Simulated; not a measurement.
# GaNi: magnetic states, part 2 of 2

The task, for GaNi: make a base run at the listed cell, then find which magnetic order is lowest, then follow the energy without spin against volume.

DFT PBE, scalar-relativistic, plane waves, PAW. Earlier steps stand in the parts before.

## (6) The magnetic starts in order of energy

All runs keep the base geometry. A propagation vector, in units of the reciprocal vectors, doubles the cell. Energies are extrapolated to zero smearing. The moments by site are integrated in spheres around the atoms, sized by the neighbour distance.

```
                                                          start                    ends  energy above the lowest (meV/atom)  site moments (μB)  gap on the mesh (eV)  pressure (GPa)  CPU time
                                                        no spin  non-magnetic (imposed)                                0.00               none                 metal             5.5       4 s
                                large parallel starting moments            non-magnetic                                0.00     none over 0.05                 metal             5.5      13 s
antiferromagnetic, doubled cell, propagation vector (0, 0, 1/2)            non-magnetic                                0.00     none over 0.05                 metal             5.5      23 s
```

## (7) V/V0 = 1.06, start: no spin polarisation

The input, input.yaml:

```yaml
crystal:
  lattice:
    - [2.9426026055, 0.0, 0.0]
    - [0.0, 2.9426026055, 0.0]
    - [0.0, 0.0, 2.9426026055]
  atoms:
    - { symbol: Ga, position: [0.0, 0.0, 0.0] }
    - { symbol: Ni, position: [0.5, 0.5, 0.5] }
basis:
  ecutwfc: 420
kpoints:
  mp_grid: { grid: [14, 14, 14] }
hamiltonian:
  xc: pbe
scf:
  occupations: { method: gaussian, width: 0.1 }
  lower_state_search: "off"
output:
  forces: true
  stress: true
  eigenvalues: true
```

The run is started by

```
$ dft run input.yaml --threads 1 --pin off --max-ram 2560MiB --backend cpu --events-out ev --progress --plain --runs-dir out
```

The log of the run, shortened:

```text
Warning: RAYON_NUM_THREADS=1 ignored (pool sized by the plan → 1); use --threads N
[...]
Pseudopotentials: kind: paw
Pseudopotential: Ga, paw, valence charge 13, recommended cutoff 420 eV (normal), Ga.paw
Pseudopotential: Ni, paw, valence charge 18, recommended cutoff 420 eV (normal), Ni.paw
Functional definition: PBE
[...]
Crystal: 2 atoms, lattice volume = 25.480 Å³
Basis set: ecut = 420 eV, 485 PW (Γ), exchange–correlation on 40×40×40 points (8 copies of the dense FFT grid, shifted against one another)
Bands: 20, of which v1, the nominal top of the filled ones, is band 16 counted from 1 (15 counted from 0)
Symmetry: 48 space group operations
Space group: Pm-3m (ITA 221), of the structure as read, at distance tolerance 2.9e-5 Å
k-points: 120 of 2744
[...]
SCF iter   1: F=—  HF=-9623.442067 eV  |F-HF|=—  |Δ(HF+E_count)|=         —  Δρ=1.86e-3  dr2=4.31e-4  ethr=1.77e-3  ⟨swp⟩=5.1  Hψ=9850  notcnv=0
[...]
SCF iter   6: F=-9623.442166 eV  HF=-9623.442166 eV  |F-HF|=2.29e-8  |Δ(HF+E_count)|=   3.06e-7  Δρ=9.71e-6  dr2=1.30e-8  ethr=3.23e-10  ⟨swp⟩=6.3  Hψ=11195  notcnv=0
[...]
SCF converged after 6 iterations
Free energy (F): -9623.442166 eV
[...]
E sigma→0 (E₀):  -9623.439692 eV
Entropy (-TS):   -0.004948 eV (-2.474 meV/atom)
Fermi energy:    15.565609 eV
[...]
--- Forces (eV/Å), atoms counted from 1 ---
  atom   1  Ga    -0.00000000     0.00000000     0.00000000
  atom   2  Ni     0.00000000    -0.00000000     0.00000000
[...]
--- Stress (GPa, compression-positive) ---
       -3.616680       0.000000       0.000000
        0.000000      -3.616680       0.000000
        0.000000       0.000000      -3.616680
  P = ⅓ Tr σ = -3.6167 GPa (-36.167 kbar)
--- Band table (eV; the first three rows and the last of 120) ---
  k-point 0: bands = ["-87.5367", "-47.9499", "-47.9499", "-47.9499", "0.3751", "0.3751", "0.6624", "0.6624", "0.6624", "3.8214", "12.8778", "12.8778", "14.2545", "14.2545", "14.2545", "20.3073", "20.3073", "20.3073", "25.7442", "25.7442"]
[...]
```

Run time: 2.7 s. Hardware: 1 thread of Intel Xeon Platinum 8375C at 2.90GHz (Ice Lake), shared host; peak memory 0.4 GiB.

This run gives -4811.7198 eV/atom at zero smearing, pressure -3.62 GPa and no gap on the mesh.

## (8) V/V0 = 1.12, start: no spin polarisation

Changes to input.yaml since step 7:

```diff
@@ -2,5 +2,5 @@
   lattice:
-    - [2.9426026055, 0.0, 0.0]
-    - [0.0, 2.9426026055, 0.0]
-    - [0.0, 0.0, 2.9426026055]
+    - [2.9971075956, 0.0, 0.0]
+    - [0.0, 2.9971075956, 0.0]
+    - [0.0, 0.0, 2.9971075956]
   atoms:
```

The run is started by

```
$ dft run input.yaml --threads 1 --pin off --max-ram 2560MiB --backend cpu --events-out ev --progress --plain --runs-dir out
```

The log of the run, shortened:

```text
Warning: RAYON_NUM_THREADS=1 ignored (pool sized by the plan → 1); use --threads N
[...]
[... 4 set-up lines as earlier in the session ...]
[...]
Crystal: 2 atoms, lattice volume = 26.922 Å³
Basis set: ecut = 420 eV, 515 PW (Γ), exchange–correlation on 48×48×48 points (8 copies of the dense FFT grid, shifted against one another)
Bands: 20, of which v1, the nominal top of the filled ones, is band 16 counted from 1 (15 counted from 0)
[... 1 set-up line as earlier in the session ...]
Space group: Pm-3m (ITA 221), of the structure as read, at distance tolerance 3.0e-5 Å
k-points: 120 of 2744
[...]
SCF iter   1: F=—  HF=-9623.379100 eV  |F-HF|=—  |Δ(HF+E_count)|=         —  Δρ=2.81e-3  dr2=1.31e-3  ethr=1.77e-3  ⟨swp⟩=5.1  Hψ=9905  notcnv=0
[...]
SCF iter   6: F=-9623.379181 eV  HF=-9623.379181 eV  |F-HF|=7.39e-10  |Δ(HF+E_count)|=   2.72e-7  Δρ=9.21e-6  dr2=7.54e-9  ethr=3.23e-10  ⟨swp⟩=4.2  Hψ=10722  notcnv=0
[...]
SCF converged after 6 iterations
Free energy (F): -9623.379181 eV
[...]
E sigma→0 (E₀):  -9623.376414 eV
Entropy (-TS):   -0.005533 eV (-2.766 meV/atom)
Fermi energy:    14.505414 eV
[...]
--- Forces (eV/Å), atoms counted from 1 ---
  atom   1  Ga    -0.00000000     0.00000000    -0.00000000
  atom   2  Ni    -0.00000000    -0.00000000    -0.00000000
[...]
--- Stress (GPa, compression-positive) ---
       -9.959236       0.000000       0.000000
        0.000000      -9.959236       0.000000
        0.000000       0.000000      -9.959236
  P = ⅓ Tr σ = -9.9592 GPa (-99.592 kbar)
--- Band table (eV; the first three rows and the last of 120) ---
  k-point 0: bands = ["-88.4806", "-48.8936", "-48.8936", "-48.8936", "-0.5811", "-0.5811", "-0.3352", "-0.3352", "-0.3352", "3.2267", "12.0309", "12.0309", "13.2932", "13.2932", "13.2932", "19.1072", "19.1072", "19.1072", "24.3850", "24.4109"]
[...]
```

It took 3.6 s on 1 thread of Intel Xeon Platinum 8375C at 2.90GHz (Ice Lake), shared host; peak memory 0.4 GiB.

This run gives -4811.6882 eV/atom at zero smearing, pressure -9.96 GPa and no gap on the mesh.

## (9) V/V0 = 1.2, start: no spin polarisation

Changes to input.yaml since step 8:

```diff
@@ -2,5 +2,5 @@
   lattice:
-    - [2.9971075956, 0.0, 0.0]
-    - [0.0, 2.9971075956, 0.0]
-    - [0.0, 0.0, 2.9971075956]
+    - [3.0668326307, 0.0, 0.0]
+    - [0.0, 3.0668326307, 0.0]
+    - [0.0, 0.0, 3.0668326307]
   atoms:
```

The run is started by

```
$ dft run input.yaml --threads 1 --pin off --max-ram 2560MiB --backend cpu --events-out ev --progress --plain --runs-dir out
```

The log of the run, shortened:

```text
Warning: RAYON_NUM_THREADS=1 ignored (pool sized by the plan → 1); use --threads N
[...]
[... 4 set-up lines as earlier in the session ...]
[...]
Crystal: 2 atoms, lattice volume = 28.845 Å³
Basis set: ecut = 420 eV, 587 PW (Γ), exchange–correlation on 48×48×48 points (8 copies of the dense FFT grid, shifted against one another)
Bands: 20, of which v1, the nominal top of the filled ones, is band 16 counted from 1 (15 counted from 0)
[... 1 set-up line as earlier in the session ...]
Space group: Pm-3m (ITA 221), of the structure as read, at distance tolerance 3.1e-5 Å
k-points: 120 of 2744
[...]
SCF iter   1: F=—  HF=-9623.225561 eV  |F-HF|=—  |Δ(HF+E_count)|=         —  Δρ=2.96e-3  dr2=1.55e-3  ethr=1.77e-3  ⟨swp⟩=5.2  Hψ=9855  notcnv=0
[...]
SCF iter   6: F=-9623.225607 eV  HF=-9623.225607 eV  |F-HF|=2.75e-9  |Δ(HF+E_count)|=   1.27e-7  Δρ=6.08e-6  dr2=3.84e-9  ethr=3.23e-10  ⟨swp⟩=6.3  Hψ=10910  notcnv=0
[...]
SCF converged after 6 iterations
Free energy (F): -9623.225607 eV
[...]
E sigma→0 (E₀):  -9623.222611 eV
Entropy (-TS):   -0.005992 eV (-2.996 meV/atom)
Fermi energy:    13.233112 eV
[...]
--- Forces (eV/Å), atoms counted from 1 ---
  atom   1  Ga     0.00000000     0.00000000    -0.00000000
  atom   2  Ni     0.00000000    -0.00000000     0.00000000
[...]
--- Stress (GPa, compression-positive) ---
      -15.199434      -0.000000       0.000000
       -0.000000     -15.199434       0.000000
        0.000000       0.000000     -15.199434
  P = ⅓ Tr σ = -15.1994 GPa (-151.994 kbar)
--- Band table (eV; the first three rows and the last of 120) ---
  k-point 0: bands = ["-89.6046", "-50.0182", "-50.0182", "-50.0182", "-1.7031", "-1.7031", "-1.5008", "-1.5008", "-1.5008", "2.5349", "11.0191", "11.0191", "12.1488", "12.1488", "12.1488", "17.6940", "17.6940", "17.6940", "22.1759", "22.8362"]
[...]
```

Run time: 3.6 s. Hardware: 1 thread of Intel Xeon Platinum 8375C at 2.90GHz (Ice Lake), shared host; peak memory 0.4 GiB.

Result: -4811.6113 eV/atom at zero smearing, pressure -15.20 GPa and no gap on the mesh.

## (10) V/V0 = 1.3, start: no spin polarisation

Changes to input.yaml since step 9:

```diff
@@ -2,5 +2,5 @@
   lattice:
-    - [3.0668326307, 0.0, 0.0]
-    - [0.0, 3.0668326307, 0.0]
-    - [0.0, 0.0, 3.0668326307]
+    - [3.1497598605, 0.0, 0.0]
+    - [0.0, 3.1497598605, 0.0]
+    - [0.0, 0.0, 3.1497598605]
   atoms:
```

The run is started by

```
$ dft run input.yaml --threads 1 --pin off --max-ram 2560MiB --backend cpu --events-out ev --progress --plain --runs-dir out
```

The log of the run, shortened:

```text
Warning: RAYON_NUM_THREADS=1 ignored (pool sized by the plan → 1); use --threads N
[...]
[... 4 set-up lines as earlier in the session ...]
[...]
Crystal: 2 atoms, lattice volume = 31.249 Å³
Basis set: ecut = 420 eV, 619 PW (Γ), exchange–correlation on 48×48×48 points (8 copies of the dense FFT grid, shifted against one another)
Bands: 20, of which v1, the nominal top of the filled ones, is band 16 counted from 1 (15 counted from 0)
[... 2 set-up lines as earlier in the session ...]
k-points: 120 of 2744
[...]
SCF iter   1: F=—  HF=-9622.967089 eV  |F-HF|=—  |Δ(HF+E_count)|=         —  Δρ=3.77e-3  dr2=3.06e-3  ethr=1.77e-3  ⟨swp⟩=5.2  Hψ=9637  notcnv=0
[...]
SCF iter   6: F=-9622.967030 eV  HF=-9622.967030 eV  |F-HF|=3.65e-9  |Δ(HF+E_count)|=   1.45e-7  Δρ=9.69e-6  dr2=1.23e-8  ethr=3.23e-10  ⟨swp⟩=4.3  Hψ=10284  notcnv=0
[...]
SCF converged after 6 iterations
Free energy (F): -9622.967030 eV
[...]
E sigma→0 (E₀):  -9622.964012 eV
Entropy (-TS):   -0.006036 eV (-3.018 meV/atom)
Fermi energy:    11.867396 eV
[...]
--- Forces (eV/Å), atoms counted from 1 ---
  atom   1  Ga    -0.00000000    -0.00000000    -0.00000000
  atom   2  Ni     0.00000000     0.00000000    -0.00000000
[...]
--- Stress (GPa, compression-positive) ---
      -18.897896       0.000000       0.000000
       -0.000000     -18.897896       0.000000
        0.000000       0.000000     -18.897896
  P = ⅓ Tr σ = -18.8979 GPa (-188.979 kbar)
--- Band table (eV; the first three rows and the last of 120) ---
  k-point 0: bands = ["-90.8082", "-51.2232", "-51.2232", "-51.2232", "-2.9331", "-2.9331", "-2.7724", "-2.7724", "-2.7724", "1.7963", "9.9280", "9.9280", "10.9204", "10.9204", "10.9204", "16.1675", "16.1675", "16.1675", "19.7994", "21.1391"]
[...]
```

It took 4 s on 1 thread of Intel Xeon Platinum 8375C at 2.90GHz (Ice Lake), shared host; peak memory 0.41 GiB.

This run gives -4811.4820 eV/atom at zero smearing, pressure -18.90 GPa and no gap on the mesh.

## (11) The sweep of the volume side by side

The cell is scaled evenly at fixed fractional positions; V0 is the volume of the base cell. Start: no spin polarisation.

| V/V0 | energy above the lowest (meV/atom) | pressure (GPa) |
| --- | --- | --- |
| 1.06 | 0.00 | -3.6 |
| 1.12 | 31.6 | -10.0 |
| 1.20 | 109 | -15.2 |
| 1.30 | 238 | -18.9 |

## (12) Summary of results

This closing draws on all 2 parts.

| quantity | value |
| --- | --- |
| base run | pressure 5.5 GPa, largest force 0.00 eV/Å, no gap on the mesh |
| magnetic state | non-magnetic from all starts in the table |
| lowest point, start “no spin polarisation” | V/V0 = 1.06 |

In words: No start in the table keeps a moment. For the start “no spin polarisation” the lowest point lies at V/V0 = 1.06, the smallest volume tried; all points are expanded cells, and the minimum lies below them. 
